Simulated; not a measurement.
# TaSnO3: biaxial against axial strain, part 2 of 3

Aim: for TaSnO3, strain the cell in the xy plane and along z independently.

DFT r2SCAN, scalar-relativistic, plane waves, PAW.

**15. p = -0.025, q = 0.000**

input.yaml

```yaml
crystal:
  lattice:
    - [3.783, 0.0, 0.0]
    - [0.0, 3.783, 0.0]
    - [0.0, 0.0, 3.88]
  atoms:
    - { symbol: Ta, position: [0.5, 0.5, 0.5] }
    - { symbol: Sn, position: [0.0, 0.0, 0.0] }
    - { symbol: O, position: [0.0, 0.5, 0.5] }
    - { symbol: O, position: [0.5, 0.0, 0.5] }
    - { symbol: O, position: [0.5, 0.5, 0.0] }
basis:
  ecutwfc: 500
kpoints:
  mp_grid: { grid: [12, 12, 12] }
hamiltonian:
  xc: r2scan
scf:
  occupations: { method: gaussian, width: 0.15 }
output:
  forces: true
  stress: true
  eigenvalues: true
  write_density: true
  write_potential: true
  elf: true
  volumetric_format: npy
```

Run with:

```console
$ dft run input.yaml --threads 1 --pin off --max-ram 2560MiB --backend cpu --events-out ev --progress --plain --runs-dir out
```

Output, cut to the lines that bear on the results:

```text
Warning: RAYON_NUM_THREADS=1 ignored (pool sized by the plan → 1); use --threads N
[...]
Pseudopotentials: kind: paw
Pseudopotential: Ta, paw, valence charge 13, recommended cutoff 500 eV (meta_gga), Ta.paw
Pseudopotential: Sn, paw, valence charge 14, recommended cutoff 500 eV (meta_gga), Sn.paw
Pseudopotential: O, paw, valence charge 6, recommended cutoff 500 eV (meta_gga), O.paw
Functional definition: r2SCAN
[...]
Crystal: 5 atoms, lattice volume = 55.527 Å³
[...]
  atom   2  Sn    -0.00000000     0.00000000     0.00000000
  atom   3  O      0.00000000     0.00000000     0.00000000
  atom   4  O      0.00000000    -0.00000000     0.00000000
  atom   5  O      0.00000000     0.00000000     0.00000000
[...]
--- Stress (GPa, compression-positive) ---
       56.079232       0.000000       0.000000
        0.000000      56.079232       0.000000
        0.000000       0.000000      42.993530
  P = ⅓ Tr σ = 51.7173 GPa (517.173 kbar)
--- Band table (eV; the first three rows and the last of 196) ---
[... band rows left out ...]
[...]
```

It took 55 s on 1 thread of Arm Neoverse V1, shared host; peak memory 0.65 GiB.

Density in a lattice plane of the grid's cell (edges 3.78 and 3.88 Å, at 0.500 of the third edge), which holds Ta and O.

Ten even steps from '0' (0.06 e/Å³) to '9' (7.50 e/Å³):
```
000000001368886310000000
000000001245554210000000
000000000122222100000000
000000000011111000000000
000000000001110000000000
000000000112221100000000
221100001234443210000112
553210012455655421001235
886421123565556532112468
997421124555455542112479
886421123565556532112468
553210012455655421001235
221100001234443210000112
000000000112221100000000
000000000001110000000000
000000000011111000000000
000000000122222100000000
000000001245554210000000
000000001368886310000000
000000012479997421000000
```
Columns run along the first of these edges and rows up along the second, over one cell in 24 and 20 even steps from the bottom left corner. Atoms in the plane (fractional): Ta at (0.50, 0.50), O at (0.00, 0.50), O at (0.50, 0.00).

ELF in the same plane.

Values, 12 rows by 12 columns:
```
0.04 0.04 0.10 0.46 0.77 0.78 0.68 0.78 0.77 0.46 0.10 0.04
0.11 0.09 0.07 0.23 0.54 0.70 0.73 0.70 0.54 0.23 0.07 0.09
0.51 0.41 0.19 0.09 0.12 0.15 0.17 0.15 0.12 0.09 0.19 0.41
0.78 0.76 0.54 0.15 0.34 0.60 0.63 0.60 0.34 0.15 0.54 0.76
0.63 0.77 0.72 0.23 0.60 0.66 0.46 0.66 0.60 0.23 0.72 0.77
0.26 0.65 0.76 0.27 0.62 0.41 0.05 0.41 0.62 0.27 0.76 0.65
0.63 0.77 0.72 0.23 0.60 0.66 0.46 0.66 0.60 0.23 0.72 0.77
0.78 0.76 0.54 0.15 0.34 0.60 0.63 0.60 0.34 0.15 0.54 0.76
0.51 0.41 0.19 0.09 0.12 0.15 0.17 0.15 0.12 0.09 0.19 0.41
0.11 0.09 0.07 0.23 0.54 0.70 0.73 0.70 0.54 0.23 0.07 0.09
0.04 0.04 0.10 0.46 0.77 0.78 0.68 0.78 0.77 0.46 0.10 0.04
0.04 0.05 0.14 0.55 0.79 0.63 0.32 0.63 0.79 0.55 0.14 0.05
```
Columns run along the first of these edges and rows up along the second, over one cell in 12 and 12 even steps from the bottom left corner. Atoms in the plane (fractional): Ta at (0.50, 0.50), O at (0.00, 0.50), O at (0.50, 0.00).

Both are smooth fields of the valence electrons: close to the nuclei they are not physical.

Maxima of ELF outside the ion cores: 0.83 in the shell around O, 0.6 Å from O.

**16. At p = -0.025, q = 0.050**

input.yaml: that of step 15 with these lines changed.

```diff
@@ -4,3 +4,3 @@
     - [0.0, 3.783, 0.0]
-    - [0.0, 0.0, 3.88]
+    - [0.0, 0.0, 4.074]
   atoms:
```

Run with:

```console
$ dft run input.yaml --threads 1 --pin off --max-ram 2560MiB --backend cpu --events-out ev --progress --plain --runs-dir out
```

Output:

```text
[... 41 lines left out ...]
SCF 1 converged in 9 iterations: F = -17690.207507 eV  dr2 = 9.43e-9
SCF converged after 9 iterations
Free energy (F): -17690.207507 eV
Harris-Foulkes:  -17690.207507 eV  (|F-HF|=3.49e-9)
Internal energy: -17690.184822 eV  (E = F + TS)
E sigma→0 (E₀):  -17690.196164 eV
Entropy (-TS):   -0.022686 eV (-4.537 meV/atom)
Fermi energy:    16.285960 eV
--- Per-component energies (eV) ---
  E_band       = -162.988238
  E_kinetic    = 1097.513969
  E_local      = -2127.253087  (includes V_loc(G=0)·N_el)
  E_nonlocal   = 125.487984
  E_hartree    = 970.764027
  E_xc         = -806.477422
  E_vxc        = -651.348709  (∫ρ·V_xc dr)
  E_paw        = -13057.635243  (= ΣΔE_a)
  E_vpaw       = -586.525647  (= ΣTr[D̂ρ^β])
  E_aug_tail   = 0.003369  (compensation charges beyond the density's cutoff)
  E_vtau       = 37.607048  (kinetic-family band-sum trace: ∫τ·v_τ [+ j·A + Jᵃ·Aᵃ] dr)
  E_ewald      = -3892.471636
  E_core_change = -0.116783  (= ΣΔE_core)
  E_smearing   = -0.022686  (= −TS)
  E_closure    = 0.000000  (closes the sum)
  Σ components = -17690.207507   (vs F -17690.207507, Δ=0.00e0)
--- Forces (eV/Å), atoms counted from 1 ---
  atom   1  Ta    -0.00000000    -0.00000000     0.00000000
  atom   2  Sn    -0.00000000     0.00000000     0.00000000
  atom   3  O      0.00000000     0.00000000     0.00000000
  atom   4  O      0.00000000     0.00000000     0.00000000
  atom   5  O     -0.00000000    -0.00000000     0.00000000
  max |Σ_I F_I| component: 6.71e-30 eV/Å
--- Stress (GPa, compression-positive) ---
       45.679528       0.000000       0.000000
        0.000000      45.679528       0.000000
        0.000000       0.000000      15.634831
  P = ⅓ Tr σ = 35.6646 GPa (356.646 kbar)
--- Band table (eV; the first three rows and the last of 196) ---
  k-point 0: bands = ["-55.4781", "-21.6779", "-21.6779", "-21.4906", "-8.1300", "-8.0876", "-8.0132", "-8.0132", "-7.9736", "-7.4729", "-6.5757", "-5.9711", "7.9614", "8.2831", "8.6144", "8.6144", "10.1581", "10.3908", "10.3908", "10.9834", "11.1850", "11.1850", "15.3388", "15.3388", "15.5037", "19.8113", "20.1733", "20.5596"]
  k-point 1: bands = ["-55.4780", "-21.6777", "-21.6777", "-21.4975", "-8.1253", "-8.0839", "-8.0138", "-8.0138", "-7.9736", "-7.4538", "-6.5796", "-5.9336", "7.4946", "8.6251", "8.6251", "8.6956", "10.1408", "10.3202", "10.3202", "10.8288", "11.1669", "11.1669", "15.5051", "15.5051", "15.5069", "19.4125", "20.4953", "20.5126"]
  k-point 2: bands = ["-55.4780", "-21.6771", "-21.6771", "-21.5164", "-8.1125", "-8.0736", "-8.0154", "-8.0154", "-7.9734", "-7.4051", "-6.5904", "-5.8241", "6.9569", "8.6546", "8.6546", "8.8311", "10.0940", "10.1316", "10.1316", "10.7428", "11.1371", "11.1371", "15.5154", "15.9407", "15.9407", "18.5778", "20.3919", "20.3919"]
  k-point 195: bands = ["-55.4750", "-21.9037", "-21.9037", "-21.5706", "-8.0986", "-8.0792", "-8.0792", "-7.9955", "-7.9542", "-4.9715", "-4.9291", "-4.9291", "5.6279", "5.8077", "5.9978", "5.9978", "6.0381", "6.9769", "8.7957", "11.4270", "11.4270", "11.6660", "19.0373", "19.0794", "19.0794", "20.3143", "20.3143", "20.9544"]
```

Wall time 56 s (1 thread of Arm Neoverse V1, shared host); peak memory 0.66 GiB.

Density in a lattice plane of the grid's cell (edges 3.78 and 4.07 Å, at 0.500 of the third edge), which holds Ta and O.

Values in e/Å³, 12 rows by 12 columns:
```
0.07 0.07 0.12 0.32 1.16 3.43 4.93 3.43 1.16 0.32 0.12 0.07
0.10 0.10 0.12 0.21 0.53 1.16 1.58 1.16 0.53 0.21 0.12 0.10
0.30 0.25 0.20 0.20 0.34 0.63 0.79 0.63 0.34 0.20 0.20 0.25
1.23 0.93 0.51 0.37 0.84 1.99 2.55 1.99 0.84 0.37 0.51 0.93
4.99 3.48 1.35 0.84 2.31 4.24 4.40 4.24 2.31 0.84 1.35 3.48
7.29 5.38 1.98 1.15 3.00 4.50 3.67 4.50 3.00 1.15 1.98 5.38
4.99 3.48 1.35 0.84 2.31 4.24 4.40 4.24 2.31 0.84 1.35 3.48
1.23 0.93 0.51 0.37 0.84 1.99 2.55 1.99 0.84 0.37 0.51 0.93
0.30 0.25 0.20 0.20 0.34 0.63 0.79 0.63 0.34 0.20 0.20 0.25
0.10 0.10 0.12 0.21 0.53 1.16 1.58 1.16 0.53 0.21 0.12 0.10
0.07 0.07 0.12 0.32 1.16 3.43 4.93 3.43 1.16 0.32 0.12 0.07
0.06 0.07 0.13 0.41 1.73 5.35 7.23 5.35 1.73 0.41 0.13 0.07
```
Columns run along the first of these edges and rows up along the second, over one cell in 12 and 12 even steps from the bottom left corner. Atoms in the plane (fractional): Ta at (0.50, 0.50), O at (0.00, 0.50), O at (0.50, 0.00).

ELF in the same plane.

Ten even steps from '0' (0.04) to '9' (0.81):
```
0000147999767999741000
0000136899999998631000
0000014789999987410000
1110001345666543100011
4432100111222111001234
8875310123444321013578
9998521367888763125899
8999732588777885237999
5799732686424686237997
3589743785202587347985
5799732686424686237997
8999732588777885237999
9998521367888763125899
8875310123444321013578
4432100111222111001234
1110001345666543100011
0000014789999987410000
0000136899999998631000
0000147999767999741000
0000258998535899852000
```
Columns run along the first of these edges and rows up along the second, over one cell in 22 and 20 even steps from the bottom left corner. Atoms in the plane (fractional): Ta at (0.50, 0.50), O at (0.00, 0.50), O at (0.50, 0.00).

Both are smooth fields of the valence electrons: close to the nuclei they are not physical.

Maxima of ELF outside the ion cores: 0.83 in the shell around O, 0.6 Å from O.

**17. p = 0.000, q = -0.025**

input.yaml: that of step 16 with these lines changed.

```diff
@@ -2,5 +2,5 @@
   lattice:
-    - [3.783, 0.0, 0.0]
-    - [0.0, 3.783, 0.0]
-    - [0.0, 0.0, 4.074]
+    - [3.88, 0.0, 0.0]
+    - [0.0, 3.88, 0.0]
+    - [0.0, 0.0, 3.783]
   atoms:
@@ -23,5 +23 @@
   eigenvalues: true
-  write_density: true
-  write_potential: true
-  elf: true
-  volumetric_format: npy
```

Run with:

```console
$ dft run input.yaml --threads 1 --pin off --max-ram 2560MiB --backend cpu --events-out ev --progress --plain --runs-dir out
```

Output, cut to the lines that bear on the results:

```text
[...]
SCF converged after 8 iterations
Free energy (F): -17690.131119 eV
[...]
E sigma→0 (E₀):  -17690.117965 eV
Entropy (-TS):   -0.026309 eV (-5.262 meV/atom)
Fermi energy:    16.767236 eV
[...]
--- Forces (eV/Å), atoms counted from 1 ---
  atom   1  Ta     0.00000000     0.00000000     0.00000000
  atom   2  Sn    -0.00000000     0.00000000     0.00000000
  atom   3  O      0.00000000     0.00000000     0.00000000
  atom   4  O      0.00000000     0.00000000     0.00000000
  atom   5  O      0.00000000     0.00000000     0.00000000
[...]
--- Stress (GPa, compression-positive) ---
       37.624282       0.000000       0.000000
        0.000000      37.624282       0.000000
        0.000000       0.000000      50.185327
  P = ⅓ Tr σ = 41.8113 GPa (418.113 kbar)
--- Band table (eV; the first three rows and the last of 196) ---
[... band rows left out ...]
[...]
```

Wall time 41 s (1 thread of Arm Neoverse V1, shared host); peak memory 0.66 GiB.

**18. p = 0.000, q = 0.025**

input.yaml: that of step 17 with these lines changed.

```diff
@@ -4,3 +4,3 @@
     - [0.0, 3.88, 0.0]
-    - [0.0, 0.0, 3.783]
+    - [0.0, 0.0, 3.977]
   atoms:
```

Run with:

```console
$ dft run input.yaml --threads 1 --pin off --max-ram 2560MiB --backend cpu --events-out ev --progress --plain --runs-dir out
```

Output, cut to the lines that bear on the results:

```text
[...]
SCF converged after 8 iterations
Free energy (F): -17690.735121 eV
[...]
E sigma→0 (E₀):  -17690.721322 eV
Entropy (-TS):   -0.027597 eV (-5.519 meV/atom)
Fermi energy:    15.745303 eV
[...]
--- Forces (eV/Å), atoms counted from 1 ---
  atom   1  Ta     0.00000000    -0.00000000     0.00000000
  atom   2  Sn    -0.00000000    -0.00000000     0.00000000
  atom   3  O      0.00000000     0.00000000     0.00000000
  atom   4  O     -0.00000000     0.00000000     0.00000000
  atom   5  O      0.00000000     0.00000000     0.00000000
[...]
--- Stress (GPa, compression-positive) ---
       27.893299       0.000000       0.000000
        0.000000      27.893299       0.000000
        0.000000       0.000000      18.622534
  P = ⅓ Tr σ = 24.8030 GPa (248.030 kbar)
--- Band table (eV; the first three rows and the last of 196) ---
[... band rows left out ...]
[...]
```

Run time: 43 s. Hardware: 1 thread of Arm Neoverse V1, shared host; peak memory 0.68 GiB.

**19. At p = 0.025, q = -0.050**

input.yaml: that of step 18 with these lines changed.

```diff
@@ -2,5 +2,5 @@
   lattice:
-    - [3.88, 0.0, 0.0]
-    - [0.0, 3.88, 0.0]
-    - [0.0, 0.0, 3.977]
+    - [3.977, 0.0, 0.0]
+    - [0.0, 3.977, 0.0]
+    - [0.0, 0.0, 3.686]
   atoms:
@@ -23 +23,5 @@
   eigenvalues: true
+  write_density: true
+  write_potential: true
+  elf: true
+  volumetric_format: npy
```

Run with:

```console
$ dft run input.yaml --threads 1 --pin off --max-ram 2560MiB --backend cpu --events-out ev --progress --plain --runs-dir out
```

Output:

```text
Warning: RAYON_NUM_THREADS=1 ignored (pool sized by the plan → 1); use --threads N
Engine: dft, aarch64-unknown-linux-gnu
Pseudopotentials: kind: paw
Pseudopotential: Ta, paw, valence charge 13, recommended cutoff 500 eV (meta_gga), Ta.paw
Pseudopotential: Sn, paw, valence charge 14, recommended cutoff 500 eV (meta_gga), Sn.paw
Pseudopotential: O, paw, valence charge 6, recommended cutoff 500 eV (meta_gga), O.paw
Functional definition: r2SCAN
  parameter k0 = 0.174
  parameter k1 = 0.065
  parameter a1 = 4.9479
  exchange = r2scan_x(k0 = k0, k1 = k1, a1 = a1)
  correlation = r2scan_c
Crystal: 5 atoms, lattice volume = 58.300 Å³
Basis set: ecut = 500 eV, 1469 PW (Γ), exchange–correlation on 120×120×108 points (64 copies of the dense FFT grid, shifted against one another)
Bands: 28, of which v1, the nominal top of the filled ones, is band 23 counted from 1 (22 counted from 0)
Symmetry: 16 space group operations
Space group: P4/mmm (ITA 123), of the structure as read, at distance tolerance 3.9e-5 Å
k-points: 196 of 1728
Non-local potential: Ta, projectors of the file, l = 0: 3, l = 1: 2, l = 2: 2, l = 3: 1
Non-local potential: Sn, projectors of the file, l = 0: 2, l = 1: 2, l = 2: 2, l = 3: 2
Non-local potential: O, projectors of the file, l = 0: 2, l = 1: 2, l = 2: 1
PAW form: soft (Blöchl's): semilocal exchange-correlation on the pseudo side does not see the compensation charge
PAW frozen core: Ta, regenerated for the run's functional (the file was generated under x = pbe(κ = 0.804, μ = 0.2195149727645171), c = pbe(β = 0.06672455060314922))
PAW frozen core: Sn, regenerated for the run's functional (the file was generated under x = pbe(κ = 0.804, μ = 0.2195149727645171), c = pbe(β = 0.06672455060314922))
PAW frozen core: O, regenerated for the run's functional (the file was generated under x = pbe(κ = 0.804, μ = 0.2195149727645171), c = pbe(β = 0.06672455060314922))
PAW one-centre angular grid: Ta, 590 points (default); XC on 160 Gauss nodes
PAW one-centre angular grid: Sn, 590 points (default); XC on 249 of its mesh's 2787 points in the sphere
PAW one-centre angular grid: O, 302 points (default); XC on 160 Gauss nodes
Initial density: superposition of atomic densities (neutral atoms: chi_scale 0, normalization atom), corrected by the library's trained network
Initial wavefunctions: pseudopotential atomic-orbital guess
Functional: x = r2scan, c = r2scan; τ floored in thin density (d = 2e-4 eV/Å³)
SCF iter   1: F=—  HF=-17690.044033 eV  |F-HF|=—  |Δ(HF+E_count)|=         —  Δρ=1.02e-2  dr2=1.02e-1  dr2_τ=3.19e-1  ethr=1.77e-3  ⟨swp⟩=5.4  Hψ=23924  notcnv=0
preconditioner: auto → Kerker (q_TF=auto, 2.613 Å⁻¹)  [metal: Δε(μ)=0.019 eV  Ē_g=16.284 eV  σ=0.150 eV  W_gap=0.07  n_scr=18 (ndim 8)  ℏωp=29.6 eV  f_vac=0.000  D(μ)=1.93/eV (n_scr^D=18)]
SCF iter   2: F=—  HF=-17690.159280 eV  |F-HF|=—  |Δ(HF+E_count)|=   1.15e-1  Δρ=6.97e-3  dr2=4.50e-2  dr2_τ=7.22e-4  ethr=2.28e-4  ⟨swp⟩=2.3  Hψ=10890  notcnv=0  defer=149
SCF iter   3: F=—  HF=-17690.151679 eV  |F-HF|=—  |Δ(HF+E_count)|=   7.60e-3  Δρ=4.36e-3  dr2=7.82e-3  dr2_τ=1.09e-3  ethr=1.00e-4  ⟨swp⟩=2.0  Hψ=8079  notcnv=0  defer=149
SCF iter   4: F=—  HF=-17690.150259 eV  |F-HF|=—  |Δ(HF+E_count)|=   1.42e-3  Δρ=7.63e-4  dr2=3.58e-4  dr2_τ=1.07e-4  ethr=1.74e-5  ⟨swp⟩=2.0  Hψ=8184  notcnv=0  defer=149
SCF iter   5: F=—  HF=-17690.150305 eV  |F-HF|=—  |Δ(HF+E_count)|=   4.51e-5  Δρ=3.17e-4  dr2=7.94e-5  dr2_τ=2.79e-6  ethr=7.96e-7  ⟨swp⟩=2.5  Hψ=8429  notcnv=0  defer=149
SCF iter   6: F=—  HF=-17690.150307 eV  |F-HF|=—  |Δ(HF+E_count)|=   2.67e-6  Δρ=1.13e-4  dr2=7.84e-6  dr2_τ=8.52e-7  ethr=1.76e-7  ⟨swp⟩=2.2  Hψ=9024  notcnv=0  defer=153
SCF iter   7: F=—  HF=-17690.150306 eV  |F-HF|=—  |Δ(HF+E_count)|=   8.98e-7  Δρ=4.13e-5  dr2=1.02e-6  dr2_τ=1.07e-7  ethr=1.74e-8  ⟨swp⟩=2.0  Hψ=7900  notcnv=0  defer=153
SCF iter   8: F=-17690.150306 eV  HF=-17690.150306 eV  |F-HF|=1.91e-8  |Δ(HF+E_count)|=   3.29e-8  Δρ=9.56e-6  dr2=9.89e-8  dr2_τ=2.64e-9  ethr=2.22e-10  ⟨swp⟩=10.2  Hψ=39241  notcnv=0
SCF 1 converged in 8 iterations: F = -17690.150306 eV  dr2 = 9.89e-8
SCF converged after 8 iterations
Free energy (F): -17690.150306 eV
Harris-Foulkes:  -17690.150306 eV  (|F-HF|=1.91e-8)
Internal energy: -17690.128127 eV  (E = F + TS)
E sigma→0 (E₀):  -17690.139216 eV
Entropy (-TS):   -0.022180 eV (-4.436 meV/atom)
Fermi energy:    16.281593 eV
--- Per-component energies (eV) ---
  E_band       = -162.949432
  E_kinetic    = 1097.598377
  E_local      = -2127.530783  (includes V_loc(G=0)·N_el)
  E_nonlocal   = 125.544130
  E_hartree    = 970.871881
  E_xc         = -806.472535
  E_vxc        = -651.340151  (∫ρ·V_xc dr)
  E_paw        = -13057.677611  (= ΣΔE_a)
  E_vpaw       = -586.575932  (= ΣTr[D̂ρ^β])
  E_aug_tail   = 0.003152  (compensation charges beyond the density's cutoff)
  E_vtau       = 37.607530  (kinetic-family band-sum trace: ∫τ·v_τ [+ j·A + Jᵃ·Aᵃ] dr)
  E_ewald      = -3892.347954
  E_core_change = -0.116783  (= ΣΔE_core)
  E_smearing   = -0.022180  (= −TS)
  E_closure    = 0.000000  (closes the sum)
  Σ components = -17690.150306   (vs F -17690.150306, Δ=0.00e0)
--- Forces (eV/Å), atoms counted from 1 ---
  atom   1  Ta     0.00000000     0.00000000     0.00000000
  atom   2  Sn     0.00000000     0.00000000     0.00000000
  atom   3  O      0.00000000     0.00000000     0.00000000
  atom   4  O      0.00000000     0.00000000     0.00000000
  atom   5  O      0.00000000     0.00000000     0.00000000
  max |Σ_I F_I| component: 6.03e-29 eV/Å
--- Stress (GPa, compression-positive) ---
       23.316193       0.000000       0.000000
        0.000000      23.316193       0.000000
        0.000000       0.000000      61.136048
  P = ⅓ Tr σ = 35.9228 GPa (359.228 kbar)
--- Band table (eV; the first three rows and the last of 196) ---
  k-point 0: bands = ["-55.4659", "-21.7900", "-21.5174", "-21.5174", "-8.1285", "-8.1128", "-8.0356", "-7.9952", "-7.9952", "-7.5544", "-6.4636", "-5.9922", "8.1449", "8.1449", "8.2722", "8.9063", "10.2023", "10.2023", "10.5410", "11.0261", "11.0261", "11.3306", "15.2732", "15.4631", "15.4631", "20.0695", "20.0695", "20.3401"]
  k-point 1: bands = ["-55.4658", "-21.8125", "-21.5165", "-21.5165", "-8.1236", "-8.1000", "-8.0354", "-7.9969", "-7.9969", "-7.4567", "-6.4341", "-5.9960", "7.8100", "8.1356", "8.1356", "9.3059", "10.1128", "10.1128", "10.5002", "10.9895", "10.9895", "11.0193", "15.2839", "15.7434", "15.7434", "19.9822", "19.9822", "20.0816"]
  k-point 2: bands = ["-55.4655", "-21.8730", "-21.5140", "-21.5140", "-8.1101", "-8.0727", "-8.0349", "-8.0016", "-8.0016", "-7.1990", "-6.3227", "-6.0064", "7.1809", "8.0958", "8.0958", "9.2115", "9.8920", "9.8920", "10.3916", "10.8354", "10.9431", "10.9431", "15.3137", "16.4567", "16.4567", "18.9362", "19.7584", "19.7584"]
  k-point 195: bands = ["-55.4627", "-22.0975", "-21.6327", "-21.6327", "-8.0977", "-8.0977", "-8.0855", "-8.0039", "-7.9628", "-4.9729", "-4.9729", "-4.8524", "5.4928", "5.7210", "5.7210", "6.1643", "6.5786", "6.7656", "8.7962", "11.4937", "11.4937", "11.5273", "18.8134", "19.1835", "19.1835", "20.0348", "20.8021", "20.8021"]
```

Wall time 53 s (1 thread of Arm Neoverse V1, shared host); peak memory 0.65 GiB.

Density in a lattice plane of the grid's cell (edges 3.98 and 3.69 Å, at 0.500 of the third edge), which holds Ta and O.

Values in e/Å³, 12 rows by 12 columns:
```
0.07 0.07 0.10 0.26 1.13 3.78 5.99 3.78 1.13 0.26 0.10 0.07
0.14 0.12 0.12 0.21 0.61 1.53 2.33 1.53 0.61 0.21 0.12 0.12
0.45 0.36 0.24 0.21 0.44 0.97 1.38 0.97 0.44 0.21 0.24 0.36
1.93 1.31 0.60 0.36 1.02 2.50 3.29 2.50 1.02 0.36 0.60 1.31
5.68 3.76 1.31 0.65 2.26 4.31 4.41 4.31 2.26 0.65 1.31 3.76
7.46 5.27 1.77 0.82 2.81 4.36 3.25 4.36 2.81 0.82 1.77 5.27
5.68 3.76 1.31 0.65 2.26 4.31 4.41 4.31 2.26 0.65 1.31 3.76
1.93 1.31 0.60 0.36 1.02 2.50 3.29 2.50 1.02 0.36 0.60 1.31
0.45 0.36 0.24 0.21 0.44 0.97 1.38 0.97 0.44 0.21 0.24 0.36
0.14 0.12 0.12 0.21 0.61 1.53 2.33 1.53 0.61 0.21 0.12 0.12
0.07 0.07 0.10 0.26 1.13 3.78 5.99 3.78 1.13 0.26 0.10 0.07
0.05 0.06 0.10 0.31 1.53 5.23 7.75 5.23 1.53 0.31 0.10 0.06
```
Columns run along the first of these edges and rows up along the second, over one cell in 12 and 12 even steps from the bottom left corner. Atoms in the plane (fractional): Ta at (0.50, 0.50), O at (0.00, 0.50), O at (0.50, 0.00).

ELF in the same plane.

Ten even steps from '0' (0.01) to '9' (0.80):
```
000002589987578998520000
000001479999999997410000
221101246889998864210112
554311112344444321111345
888642011234443211024688
999863114677777641136899
899985136887678863158999
578995147863236874159987
358995147851015874159985
578995147863236874159987
899985136887678863158999
999863114677777641136899
888642011234443211024688
554311112344444321111345
221101246889998864210112
000001479999999997410000
000002589987578998520000
000012689974247998621000
```
Columns run along the first of these edges and rows up along the second, over one cell in 24 and 18 even steps from the bottom left corner. Atoms in the plane (fractional): Ta at (0.50, 0.50), O at (0.00, 0.50), O at (0.50, 0.00).

Both are smooth fields of the valence electrons: close to the nuclei they are not physical.

Outside the cores ELF peaks at 0.83 in the shell around O, 0.6 Å from O.

[end of part 2 of 3]
